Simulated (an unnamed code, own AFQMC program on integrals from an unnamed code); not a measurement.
**CuS (doublet): quantum Monte Carlo beside coupled cluster at distance Cu1–S2 = 1.659 Å, def2-SVP**

How near does AFQMC come to the top of the ladder for CuS (doublet)?

Method: def2-SVP, frozen cores; program: unnamed code, Gaussian basis, and an in-house AFQMC program on its integrals; all values are calculated.

The runs, in order: PBE (unrestricted); r2SCAN (unrestricted); PBE0 (unrestricted); B3LYP (unrestricted); wB97M-V (unrestricted); B2PLYP (unrestricted); CCSD(T) on UHF; Phaseless AFQMC, CISD trial on UHF.

**1. The geometry**

The geometry derives from a PBE0/def2-TZVP stationary point (not a proven minimum). One bond is set to the value named and the two fragments are kept rigid.

2 atoms, charge 0, spin multiplicity 2.

Atoms are counted from 1 here; the program's logs count them from 0.

Bond lengths: Cu1–S2 1.659 Å.

As a file:

| atom | x (Å) | y (Å) | z (Å) |
| --- | --- | --- | --- |
| Cu1 | 0.0000 | 0.0000 | 0.0000 |
| S2 | 0.0000 | 0.0000 | 1.6590 |

**2. PBE (unrestricted)**

in.yaml reads:

```yaml
crystal:
  periodic: [false, false, false]
  atoms:
    - {symbol: Cu, position_ang: [0.000000, 0.000000, 0.000000]}
    - {symbol: S, position_ang: [0.000000, 0.000000, 1.659000]}
basis:
  gaussian: {orbitals: def2-SVP}
magnetization: {spin_polarized: true, initial_magnetization: 1}
hamiltonian: {xc: {name: PBE}}
output: {orbitals: {seedname: orbitals}}
```

On the command line:

```sh
$ dft run in.yaml --threads 1 --pin off --events-out ev --progress --plain --max-ram 1382MiB
```

Standard output:

```text
Functional definition: PBE
  name "PBE"
  cite "Perdew, Burke & Ernzerhof, Phys. Rev. Lett. 77, 3865 (1996) doi:10.1103/PhysRevLett.77.3865"
  parent pbe
  parameter kappa = 0.804
  parameter beta = 0.06672455060314922
  exchange = pbe_x(kappa = kappa, mu = beta*pi^2/3)
  correlation = pbe_c(beta = beta)
589 factors; their error is unknown
mean field evaluation 1: about -55449.8438 eV, gradient 2.0e1 eV
mean field evaluation 2: about -55441.6455 eV, gradient 4.4e1 eV
mean field evaluation 4: about -55451.2525 eV, gradient 1.1e1 eV
mean field evaluation 8: about -55451.6658 eV, gradient 6.9e-2 eV
mean field evaluation 16: about -55451.5751 eV, gradient 4.0e0 eV
mean field evaluation 32: about -55450.5235 eV, gradient 8.7e-1 eV
mean field -55451.66582307 eV, -2037.8111325089 hartree, gradient 1.7e-5 eV, S^2 0.751786; 4 other end points of the search recorded, 0 dependent functions left out
reference -55451.66585928 eV, -2037.8111338396 hartree; 23, 22 occupied and 26, 27 virtual orbitals, 589 factors
Total energy: -55451.66585928 eV, -2037.8111338396 hartree
```

Wall time 1.4 s (1 thread of AMD EPYC 9R45 (Zen 5), shared host).

From the report: ⟨S²⟩ of the determinant 0.752 (pure doublet: 0.75).

**3. r2SCAN (unrestricted)**

Edit in.yaml of step 2 so:

```diff
@@ -8,3 +8,2 @@
 magnetization: {spin_polarized: true, initial_magnetization: 1}
-hamiltonian: {xc: {name: PBE}}
-output: {orbitals: {seedname: orbitals}}
+hamiltonian: {xc: {name: r2SCAN}}
```

Same command.

Standard output:

```text
Functional definition: r2SCAN
  name "r2SCAN"
  cite "Furness, Kaplan, Ning, Perdew & Sun, J. Phys. Chem. Lett. 11, 8208 (2020) doi:10.1021/acs.jpclett.0c02405"
  cite "Furness, Kaplan, Ning, Perdew & Sun, J. Phys. Chem. Lett. 11, 9248 (2020) doi:10.1021/acs.jpclett.0c03077"
  parent r2scan
  parameter k0 = 0.174
  parameter k1 = 0.065
  parameter a1 = 4.9479
  exchange = r2scan_x(k0 = k0, k1 = k1, a1 = a1)
  correlation = r2scan_c
589 factors; their error is unknown
mean field evaluation 1: about -55460.3659 eV, gradient 2.1e1 eV
mean field evaluation 2: about -55454.3707 eV, gradient 4.9e1 eV
mean field evaluation 4: about -55462.0036 eV, gradient 4.6e0 eV
mean field evaluation 8: about -55462.1146 eV, gradient 5.0e-2 eV
mean field evaluation 16: about -55461.9513 eV, gradient 4.3e0 eV
mean field evaluation 32: about -55461.0041 eV, gradient 8.2e-1 eV
mean field -55462.07859064 eV, -2038.1937946588 hartree, gradient 3.9e-5 eV, S^2 0.753542; 4 other end points of the search recorded, 0 dependent functions left out
reference -55462.07860551 eV, -2038.1937952056 hartree; 23, 22 occupied and 26, 27 virtual orbitals, 589 factors
Total energy: -55462.07860551 eV, -2038.1937952056 hartree
```

Wall time 3.4 s (1 thread of AMD EPYC 9R45 (Zen 5), shared host).

From the report: ⟨S²⟩ of the determinant 0.754 (pure doublet: 0.75).

**4. PBE0 (unrestricted)**

Edit in.yaml of step 3 so:

```diff
@@ -8,2 +8,3 @@
 magnetization: {spin_polarized: true, initial_magnetization: 1}
-hamiltonian: {xc: {name: r2SCAN}}
+hamiltonian: {xc: {name: PBE0}}
+output: {orbitals: {seedname: orbitals}}
```

The command is unchanged.

Standard output:

```text
Functional definition: PBE0
  name "PBE0"
  cite "Adamo & Barone, J. Chem. Phys. 110, 6158 (1999) doi:10.1063/1.478522"
  cite "Perdew, Burke & Ernzerhof, Phys. Rev. Lett. 77, 3865 (1996) doi:10.1103/PhysRevLett.77.3865"
  parent pbe
  parameter a = 0.25
  parameter kappa = 0.804
  parameter beta = 0.06672455060314922
  exchange = (1 - a)*pbe_x(kappa = kappa, mu = beta*pi^2/3) + a*exact_x
  correlation = pbe_c(beta = beta)
504 factors; integrals over basis functions are off by at most 9.2e-4 eV
mean field evaluation 1: about -55450.8153 eV, gradient 2.3e1 eV
mean field evaluation 2: about -55445.5313 eV, gradient 5.3e1 eV
mean field evaluation 4: about -55452.4495 eV, gradient 2.2e0 eV
mean field evaluation 8: about -55452.5205 eV, gradient 8.7e-2 eV
mean field evaluation 16: about -55452.5206 eV, gradient 4.2e-5 eV
mean field -55452.52056927 eV, -2037.8425438523 hartree, gradient 4.2e-5 eV, S^2 0.753502; 1 other end points of the search recorded, 0 dependent functions left out
reference -55452.52059201 eV, -2037.8425446881 hartree; 23, 22 occupied and 26, 27 virtual orbitals, 504 factors
Total energy: -55452.52059201 eV, -2037.8425446881 hartree
```

It took 0.81 s on 1 thread of AMD EPYC 9R45 (Zen 5), shared host.

From the report: ⟨S²⟩ of the determinant 0.754 (pure doublet: 0.75).

**5. B3LYP (unrestricted)**

Edit in.yaml of step 4 so:

```diff
@@ -8,3 +8,2 @@
 magnetization: {spin_polarized: true, initial_magnetization: 1}
-hamiltonian: {xc: {name: PBE0}}
-output: {orbitals: {seedname: orbitals}}
+hamiltonian: {xc: {name: B3LYP}}
```

The command is unchanged.

Standard output:

```text
Functional definition: B3LYP
  name "B3LYP"
  cite "Stephens, Devlin, Chabalowski & Frisch, J. Phys. Chem. 98, 11623 (1994) doi:10.1021/j100096a001"
  cite "Becke, Phys. Rev. A 38, 3098 (1988) doi:10.1103/PhysRevA.38.3098"
  cite "Lee, Yang & Parr, Phys. Rev. B 37, 785 (1988) doi:10.1103/PhysRevB.37.785"
  cite "Vosko, Wilk & Nusair, Can. J. Phys. 58, 1200 (1980) doi:10.1139/p80-159"
  parameter a0 = 0.2
  parameter ax = 0.72
  parameter ac = 0.81
  exchange = (1 - a0 - ax)*slater_x + ax*b88_x + a0*exact_x
  correlation = (1 - ac)*vwn_rpa_c + ac*lyp_c
504 factors; integrals over basis functions are off by at most 9.2e-4 eV
mean field evaluation 1: about -55462.9178 eV, gradient 2.2e1 eV
mean field evaluation 2: about -55457.4635 eV, gradient 5.2e1 eV
mean field evaluation 4: about -55464.5576 eV, gradient 2.9e0 eV
mean field evaluation 8: about -55464.6326 eV, gradient 6.4e-2 eV
mean field evaluation 16: about -55464.6327 eV, gradient 6.7e-5 eV
mean field -55464.63267258 eV, -2038.2876554391 hartree, gradient 6.7e-5 eV, S^2 0.752875; 1 other end points of the search recorded, 0 dependent functions left out
reference -55464.63285242 eV, -2038.2876620479 hartree; 23, 22 occupied and 26, 27 virtual orbitals, 504 factors
Total energy: -55464.63285242 eV, -2038.2876620479 hartree
```

Run time: 0.9 s. Hardware: 1 thread of AMD EPYC 9R45 (Zen 5), shared host.

From the report: ⟨S²⟩ of the determinant 0.753 (pure doublet: 0.75).

**6. wB97M-V (unrestricted)**

Edit in.yaml of step 5 so:

```diff
@@ -8,2 +8,3 @@
 magnetization: {spin_polarized: true, initial_magnetization: 1}
-hamiltonian: {xc: {name: B3LYP}}
+hamiltonian: {xc: {name: wB97M-V}}
+output: {orbitals: {seedname: orbitals}}
```

The command is unchanged.

Standard output:

```text
Functional definition: wB97M-V
  name "wB97M-V"
  cite "Mardirossian & Head-Gordon, J. Chem. Phys. 144, 214110 (2016) doi:10.1063/1.4952647"
  cite "Becke, J. Chem. Phys. 107, 8554 (1997) doi:10.1063/1.475007"
  cite "Vydrov & Van Voorhis, J. Chem. Phys. 133, 244103 (2010) doi:10.1063/1.3521275"
  # Of w^i u^j: cxij and so on, Table III.
  parameter omega = 0.3/bohr
  parameter cx = 0.15
  parameter cx01 = 1.007
  parameter cx10 = 0.259
  parameter css00 = 0.443
  parameter css04 = -1.437
  parameter css10 = -4.535
  parameter css20 = -3.390
  parameter css43 = 4.278
  parameter cos00 = 1.000
  parameter cos10 = 1.358
  parameter cos20 = 2.924
  parameter cos21 = -8.812
  parameter cos60 = -1.390
  parameter cos61 = 9.142
  parameter b = 6.0
  parameter c = 0.01
  gx(w, u) = 1 - cx + cx01*u + cx10*w
  gss(w, u) = css00 + css04*u^4 + css10*w + css20*w^2 + css43*w^4*u^3
  gos(w, u) = cos00 + cos10*w + (cos20 + cos21*u)*w^2 + (cos60 + cos61*u)*w^6
  exchange = spin_sum(e_x_unif_sr(omega)*gx(b97_w, b97_u_x)) + cx*exact_x_sr(omega) + exact_x_lr(omega)
  correlation = spin_sum(e_c_pw_mod_same_spin*gss(b97_w, b97_u_same))
      + integral(e_c_pw_mod_opposite_spin*gos(b97_w_opposite, b97_u_opposite)) + vv10(b, c)
504 factors; integrals over basis functions are off by at most 9.2e-4 eV
104 factors; integrals over basis functions are off by at most 4.1e-4 eV
mean field evaluation 1: about -55458.4208 eV, gradient 2.2e1 eV
mean field evaluation 2: about -55455.8041 eV, gradient 4.2e1 eV
mean field evaluation 4: about -55459.8669 eV, gradient 1.1e0 eV
mean field evaluation 8: about -55459.9039 eV, gradient 3.2e-2 eV
mean field evaluation 16: about -55459.9039 eV, gradient 8.0e-5 eV
mean field -55459.90390052 eV, -2038.1138762709 hartree, gradient 4.6e-5 eV, S^2 0.753221; 1 other end points of the search recorded, 0 dependent functions left out
reference -55459.90393798 eV, -2038.1138776478 hartree; 23, 22 occupied and 26, 27 virtual orbitals, 504 factors
Total energy: -55459.90393798 eV, -2038.1138776478 hartree
```

Run time: 3.2 s. Hardware: 1 thread of AMD EPYC 9R45 (Zen 5), shared host; peak memory 0.25 GiB.

From the report: ⟨S²⟩ of the determinant 0.753 (pure doublet: 0.75).

**7. B2PLYP (unrestricted)**

Edit in.yaml of step 6 so:

```diff
@@ -8,3 +8,3 @@
 magnetization: {spin_polarized: true, initial_magnetization: 1}
-hamiltonian: {xc: {name: wB97M-V}}
-output: {orbitals: {seedname: orbitals}}
+hamiltonian: {xc: {name: B2PLYP}}
+correlation: {electrons: outside_noble_gas}
```

Same command.

Standard output:

```text
Functional definition: B2PLYP
  name "B2PLYP"
  cite "Grimme, J. Chem. Phys. 124, 034108 (2006) doi:10.1063/1.2148954"
  cite "Becke, Phys. Rev. A 38, 3098 (1988) doi:10.1103/PhysRevA.38.3098"
  cite "Lee, Yang & Parr, Phys. Rev. B 37, 785 (1988) doi:10.1103/PhysRevB.37.785"
  parameter a = 0.53
  parameter c = 0.27
  exchange = (1 - a)*b88_x + a*exact_x
  correlation = (1 - c)*lyp_c + c*(mp2_os + mp2_ss)
504 factors; integrals over basis functions are off by at most 9.2e-4 eV
mean field evaluation 1: about -55443.9646 eV, gradient 2.5e1 eV
mean field evaluation 2: about -55444.0508 eV, gradient 2.5e1 eV
mean field evaluation 4: about -55445.7974 eV, gradient 3.6e0 eV
mean field evaluation 8: about -55445.8681 eV, gradient 7.0e-2 eV
mean field evaluation 16: about -55445.8682 eV, gradient 1.4e-4 eV
mean field -55445.86823046 eV, -2037.5980749099 hartree, gradient 3.9e-6 eV, S^2 0.755764; 2 other end points of the search recorded, 0 dependent functions left out
14 core orbitals not correlated: weight in the atoms' cores, before any rotation towards them, 1.000 or more for the frozen orbitals, at most 0.000 for the correlated occupied ones
reference -55445.86833417 eV, -2037.5980787213 hartree; 9, 8 occupied and 26, 27 virtual orbitals, 504 factors
second order -14.74505591 eV of doubles, -0.00000000 eV of singles
Total energy: -55449.84949926 eV, -2037.7443838401 hartree
```

Wall time 1.2 s (1 thread of AMD EPYC 9R45 (Zen 5), shared host).

From the report: ⟨S²⟩ of the determinant 0.756 (pure doublet: 0.75).

**8. CCSD(T) on UHF**

Edit in.yaml of step 7 so:

```diff
@@ -8,3 +8,2 @@
 magnetization: {spin_polarized: true, initial_magnetization: 1}
-hamiltonian: {xc: {name: B2PLYP}}
-correlation: {electrons: outside_noble_gas}
+correlation: {method: ccsd_t, electrons: outside_noble_gas, hamiltonian_folder: ham}
```

Launched as before.

Standard output:

```text
Functional definition: HF
  name "HF"
  cite "Fock, Z. Phys. 61, 126 (1930) doi:10.1007/BF01340294"
  parent pbe
  exchange = exact_x
  correlation = 0
504 factors; integrals over basis functions are off by at most 9.2e-4 eV
mean field evaluation 1: about -55399.2112 eV, gradient 2.7e1 eV
mean field evaluation 2: about -55399.3368 eV, gradient 2.7e1 eV
mean field evaluation 4: about -55401.5881 eV, gradient 1.6e0 eV
mean field evaluation 8: about -55401.6510 eV, gradient 1.8e-1 eV
mean field evaluation 16: about -55392.1165 eV, gradient 4.2e1 eV
mean field evaluation 32: about -55400.9060 eV, gradient 2.2e0 eV
mean field evaluation 64: about -55398.8211 eV, gradient 5.6e-6 eV
mean field evaluation 96: about -55398.8355 eV, gradient 1.3e0 eV
mean field evaluation 128: about -55398.8515 eV, gradient 7.6e-1 eV
mean field evaluation 160: about -55400.8629 eV, gradient 2.2e-4 eV
mean field evaluation 192: about -55392.0305 eV, gradient 4.3e1 eV
mean field evaluation 224: about -55398.8152 eV, gradient 5.0e-1 eV
mean field evaluation 256: about -55398.8258 eV, gradient 2.1e-1 eV
mean field evaluation 288: about -55400.8626 eV, gradient 8.0e-2 eV
mean field evaluation 320: about -55399.2189 eV, gradient 1.3e0 eV
mean field evaluation 352: about -55397.8550 eV, gradient 7.9e0 eV
mean field evaluation 384: about -55397.9914 eV, gradient 6.3e0 eV
mean field evaluation 416: about -55398.3894 eV, gradient 3.3e-2 eV
mean field evaluation 448: about -55398.4560 eV, gradient 6.2e0 eV
mean field evaluation 480: about -55398.0429 eV, gradient 1.4e0 eV
mean field evaluation 512: about -55397.5217 eV, gradient 6.2e0 eV
mean field evaluation 544: about -55397.9608 eV, gradient 1.1e0 eV
mean field evaluation 576: about -55398.5151 eV, gradient 1.0e0 eV
mean field evaluation 608: about -55398.0818 eV, gradient 1.4e0 eV
mean field evaluation 640: about -55399.2799 eV, gradient 9.7e-2 eV
mean field evaluation 672: about -55394.5810 eV, gradient 2.3e1 eV
mean field evaluation 704: about -55398.7691 eV, gradient 3.5e-6 eV
mean field evaluation 736: about -55391.4207 eV, gradient 2.5e1 eV
mean field evaluation 768: about -55398.7691 eV, gradient 3.5e-6 eV
mean field -55401.65206208 eV, -2035.9731606929 hartree, gradient 3.9e-6 eV, S^2 0.759320; 17 other end points of the search recorded, 0 dependent functions left out
determinant -55401.65206208 eV, -2035.9731606929 hartree, with singles and doubles -55412.71865919 eV, -2036.3798506353 hartree
determinant -55400.86286239 eV, -2035.9441581391 hartree, with singles and doubles -55411.76695825 eV, -2036.3448762710 hartree
determinant -55399.28018134 eV, -2035.8859956836 hartree, with singles and doubles -55410.29036425 eV, -2036.2906124423 hartree
determinant -55398.91616603 eV, -2035.8726183676 hartree, with singles and doubles -55410.04589103 eV, -2036.2816282172 hartree
determinant -55398.82106784 eV, -2035.8691235734 hartree, with singles and doubles -55407.75298803 eV, -2036.1973655862 hartree
determinant -55398.82021632 eV, -2035.8690922809 hartree, with singles and doubles -55407.73988360 eV, -2036.1968840072 hartree
determinant -55398.78017301 eV, -2035.8676207161 hartree, with singles and doubles -55407.69235656 eV, -2036.1951374206 hartree
determinant -55398.76906543 eV, -2035.8672125201 hartree, with singles and doubles -55407.68312866 eV, -2036.1947983017 hartree
determinant -55398.53449194 eV, -2035.8585921034 hartree, with singles and doubles -55409.03315979 eV, -2036.2444110307 hartree
determinant -55398.38936419 eV, -2035.8532587569 hartree, with singles and doubles -55409.32446875 eV, -2036.2551164375 hartree
14 core orbitals not correlated: weight in the atoms' cores, before any rotation towards them, 1.000 or more for the frozen orbitals, at most 0.000 for the correlated occupied ones
reference -55401.65206208 eV, -2035.9731606929 hartree; 9, 8 occupied and 26, 27 virtual orbitals, 504 factors
second order -11.76857909 eV of doubles, -0.00000000 eV of singles
cycle   1  -11.06867967 eV  change   -2.1e-3 eV  update   4.6e-3
cycle   2  -11.06867147 eV  change    8.2e-6 eV  update   2.6e-3
cycle   3  -11.06735476 eV  change    1.3e-3 eV  update   2.3e-3
cycle   4  -11.07127096 eV  change   -3.9e-3 eV  update   7.9e-4
cycle   5  -11.07205656 eV  change   -7.9e-4 eV  update   3.4e-4
cycle   6  -11.07181588 eV  change    2.4e-4 eV  update   1.1e-4
cycle   7  -11.07194367 eV  change   -1.3e-4 eV  update   5.8e-5
cycle   8  -11.07190825 eV  change    3.5e-5 eV  update   2.9e-5
cycle   9  -11.07193175 eV  change   -2.3e-5 eV  update   1.6e-5
cycle  10  -11.07192227 eV  change    9.5e-6 eV  update   7.1e-6
perturbative correction -0.51611116 eV, -0.0189667354 hartree
Total energy: -55413.24009551 eV, -2036.3990130668 hartree
```

Wall time 6.5 s (1 thread of AMD EPYC 9R45 (Zen 5), shared host).

From the report: ⟨S²⟩ of the determinant 0.759 (pure doublet: 0.75); correlation -11.5880 eV; T1 0.037; largest double amplitude 0.04.

This run also writes the integrals to the folder ham.

**9. Phaseless AFQMC, CISD trial on UHF**

It reads the integrals that the CCSD(T) run on this determinant wrote.

On the command line:

```sh
$ afqmc ham --method phaseless --trial cisd --walkers 60 --populations 1 --least-time 40 --time-step 0.005 --steps-per-block 50 --equilibration-blocks 40 --max-blocks 300 --target-error 0.00049 --factor-cut 1e-05 --start spin_pure --seed 3119 --release-times 0.24,0.6,1.2,1.8,2.6 --release-step 0.04 --release-every 4 --taylor-order 6
```

Standard output:

```text
orbitals 35  electrons 9 8  factors 302 of 504
reference energy -2035.97316069 Eh
CCSD correlation -0.40688576 Eh in 16 cycles, weight of the determinant in the CISD state 0.8486
energy of the start -2036.379774 Eh
 block  time / (1/Eh)  mean weight  energy / Eh
     1     0.250  1.0009  -2036.376488
     2     0.500  1.0031  -2036.388135
     3     0.750  0.9969  -2036.392054
     4     1.000  0.9942  -2036.391130
     5     1.250  1.0039  -2036.392769
     6     1.500  1.0035  -2036.402158
     7     1.750  0.9981  -2036.393093
     8     2.000  0.9988  -2036.388968
     9     2.250  0.9995  -2036.393641
    10     2.500  1.0016  -2036.395896
    17     4.250  1.0032  -2036.385992
    25     6.250  0.9983  -2036.393745
    33     8.250  1.0006  -2036.395546
    41    10.250  1.0001  -2036.402863
    49    12.250  0.9971  -2036.397401
    57    14.250  1.0003  -2036.400790
    65    16.250  1.0014  -2036.376889
    73    18.250  0.9962  -2036.377224
    81    20.250  1.0022  -2036.415740
    89    22.250  0.9985  -2036.390437
    97    24.250  0.9986  -2036.410390
   105    26.250  0.9998  -2036.408281
   113    28.250  1.0035  -2036.404031
   121    30.250  1.0024  -2036.405529
   129    32.250  0.9970  -2036.424090
   137    34.250  0.9998  -2036.378018
   145    36.250  1.0053  -2036.404191
   153    38.250  1.0011  -2036.394608
   161    40.250  1.0042  -2036.416357
   169    42.250  0.9984  -2036.390048
   177    44.250  0.9961  -2036.389382
   185    46.250  0.9973  -2036.410928
   193    48.250  1.0008  -2036.379655
   201    50.250  0.9998  -2036.395941
   209    52.250  1.0015  -2036.405054
   217    54.250  1.0009  -2036.391627
   225    56.250  1.0022  -2036.412145
   233    58.250  1.0011  -2036.413296
   241    60.250  1.0042  -2036.383733
   249    62.250  0.9982  -2036.394235
   257    64.250  0.9979  -2036.404094
   265    66.250  0.9997  -2036.406904
   273    68.250  0.9994  -2036.407918
   281    70.250  1.0010  -2036.393911
   289    72.250  1.0009  -2036.408128
   297    74.250  0.9981  -2036.379903
   305    76.250  0.9982  -2036.402121
   313    78.250  1.0010  -2036.399135
   321    80.250  0.9965  -2036.379869
   329    82.250  0.9955  -2036.425346
   337    84.250  0.9848  -2036.384088
blocks merged  error / Eh  count
     1  0.000719  300
     2  0.000854  150
     4  0.001029  75
     8  0.001178  37
    16  0.001125  18
    32  0.000588  9
released: time / (1/Eh)  energy / Eh  error  mean overlap
  0.24  -2036.396682  0.001494  1.0023
  0.60  -2036.395230  0.001380  1.0184
  1.20  -2036.400966  0.002050  0.9921
  1.80  -2036.393470  0.002853  1.0221
  2.60  -2036.394202  0.003656  1.0411
energy -2036.396612 +/- 0.001178 Eh
```

Energy -55413.1748 ± 0.0321 eV. Caveats: constraint bias not in the error; error above the target.

**10. All levels side by side**

On the UHF determinant, counted from CCSD(T) (a yardstick, not exact):

| level | energy (eV) | from CCSD(T) (meV) | statistical error (meV) |
| --- | --- | --- | --- |
| HF | -55401.6521 | +11588.0 |  |
| MP2 | -55413.4206 | -180.5 |  |
| CCSD | -55412.7240 | +516.1 |  |
| CCSD(T) | -55413.2401 | 0.0 |  |
| Phaseless AFQMC, CISD trial, step 0.005, 60 walkers | -55413.1748 | +65.3 | 32.1 |

The functionals' totals stand on their own zeros and serve differences with other points: PBE -55451.666 eV; r2SCAN -55462.079 eV; PBE0 -55452.521 eV; B3LYP -55464.633 eV; wB97M-V -55459.904 eV; B2PLYP -55449.849 eV.

**11. Outcome**

```
                                       quantity             value
Phaseless AFQMC, CISD trial on UHF from CCSD(T)  +65.3 ± 32.1 meV
```

On UHF the phaseless walk with the CISD trial lies +65.3 meV from CCSD(T), within three error bars. Error bars are statistical and leave out the constraint, the time step and what remains of the start.
